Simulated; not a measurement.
# MoPd: a first look

Aim: a quick single point of MoPd as listed.

Method: DFT PBE, scalar-relativistic, plane waves, PAW.

## Step 1: The system as given

It takes space group R-3m (No. 166, trigonal). The conventional cell has a = 2.775 Å, b = 2.775 Å, c = 13.934 Å, α = 90.00°, β = 90.00°, γ = 120.00°. Around Mo (site symmetry -3m) lie 6 Mo at 2.78 Å and 6 Pd at 2.82 Å. Pd (site symmetry -3m) is surrounded by 6 Pd at 2.78 Å and 6 Mo at 2.82 Å.

Structure file:

```cif
data_structure
_symmetry_space_group_name_H-M 'P 1'
_symmetry_Int_Tables_number 1
_cell_length_a 4.9134
_cell_length_b 4.9134
_cell_length_c 4.9134
_cell_angle_alpha 32.810
_cell_angle_beta 32.810
_cell_angle_gamma 32.810
_cell_volume 30.98
loop_
_atom_site_label
_atom_site_type_symbol
_atom_site_fract_x
_atom_site_fract_y
_atom_site_fract_z
_atom_site_occupancy
Mo1 Mo 0.00000 0.00000 0.00000 1
Pd1 Pd 0.50000 0.50000 0.50000 1
```

Source of the structure: the Materials Project (structure only).

## Step 2: Quick check of gap, pressure and forces

Input file input.yaml:

```yaml
crystal:
  lattice:
    - [1.3876679665, 0.801170474, 4.6447711807]
    - [-1.3876679665, 0.801170474, 4.6447711807]
    - [0.0, -1.6023409481, 4.6447711807]
  atoms:
    - { symbol: Mo, position: [0.0, 0.0, 0.0] }
    - { symbol: Pd, position: [0.5, 0.5, 0.5] }
basis:
  ecutwfc: 420
kpoints:
  mp_grid: { grid: [9, 9, 9] }
hamiltonian:
  xc: pbe
scf:
  occupations: { method: gaussian, width: 0.1 }
output:
  forces: true
  stress: true
  eigenvalues: true
```

What it wrote:

```text
[... 32 lines left out ...]
SCF 1 converged in 6 iterations: F = -11928.693369 eV  dr2 = 1.12e-8
SCF converged after 6 iterations
Free energy (F): -11928.693369 eV
Harris-Foulkes:  -11928.693369 eV  (|F-HF|=4.67e-9)
Internal energy: -11928.681881 eV  (E = F + TS)
E sigma→0 (E₀):  -11928.687625 eV
Entropy (-TS):   -0.011488 eV (-5.744 meV/atom)
Fermi energy:    20.180526 eV
--- Per-component energies (eV) ---
  E_band       = -205.832608
  E_kinetic    = 953.103854
  E_local      = -2681.197106  (includes V_loc(G=0)·N_el)
  E_nonlocal   = 358.981162
  E_hartree    = 1038.100524
  E_xc         = -352.084851
  E_vxc        = -440.553372  (∫ρ·V_xc dr)
  E_paw        = -6950.759398  (= ΣΔE_a)
  E_vpaw       = -472.372267  (= ΣTr[D̂ρ^β])
  E_aug_tail   = 0.000260  (compensation charges beyond the density's cutoff)
  E_ewald      = -4294.826326
  E_smearing   = -0.011488  (= −TS)
  E_closure    = 0.000000  (closes the sum)
  Σ components = -11928.693369   (vs F -11928.693369, Δ=0.00e0)
--- Forces (eV/Å), atoms counted from 1 ---
  atom   1  Mo    -0.00000000     0.00000000     0.00000000
  atom   2  Pd    -0.00000000     0.00000000    -0.00000000
  max |Σ_I F_I| component: 8.05e-29 eV/Å
--- Stress (GPa, compression-positive) ---
       -2.284693       0.000000      -0.000000
        0.000000      -2.284693      -0.000000
       -0.000000      -0.000000      -0.923715
  P = ⅓ Tr σ = -1.8310 GPa (-18.310 kbar)
--- Band table (eV; the first three rows and the last of 85) ---
  k-point 0: bands = ["-64.5717", "-40.8668", "-30.4329", "-30.0620", "-30.0620", "-15.0231", "-14.2323", "-14.2323", "12.8591", "14.7315", "17.0147", "17.0147", "17.6526", "17.8861", "17.8861", "20.1088", "20.1088", "20.7539", "22.7331", "22.7331"]
  k-point 1: bands = ["-64.5680", "-40.8456", "-30.4281", "-30.0957", "-30.0703", "-15.0039", "-14.3759", "-14.2649", "13.2851", "15.0521", "16.8367", "17.2537", "17.4978", "17.8707", "17.9270", "19.5720", "20.1503", "20.4316", "22.5576", "23.8906"]
  k-point 2: bands = ["-64.5585", "-40.7917", "-30.4160", "-30.1804", "-30.0912", "-14.9548", "-14.7301", "-14.3467", "14.3720", "15.6818", "16.5922", "16.7577", "17.8257", "17.9240", "18.0451", "18.9295", "19.7099", "21.4284", "22.1239", "25.5732"]
  k-point 84: bands = ["-64.5680", "-40.8467", "-30.4232", "-30.0959", "-30.0703", "-15.0203", "-14.3755", "-14.2653", "14.6634", "15.2560", "16.5063", "16.8542", "17.3735", "17.5219", "18.2478", "19.2918", "19.3984", "20.0337", "22.1918", "22.2752"]
```

Wall time 1.9 s (1 thread of an Arm CPU, shared host); peak memory 0.32 GiB.

## Step 3: Results

| quantity | value |
| --- | --- |
| probe | converged |
| probe: pressure, largest force, gap | -1.8 GPa, 0.00 eV/Å, none (metal) |

In words: Only the probe's values stand, at the starting geometry and on a coarse mesh.
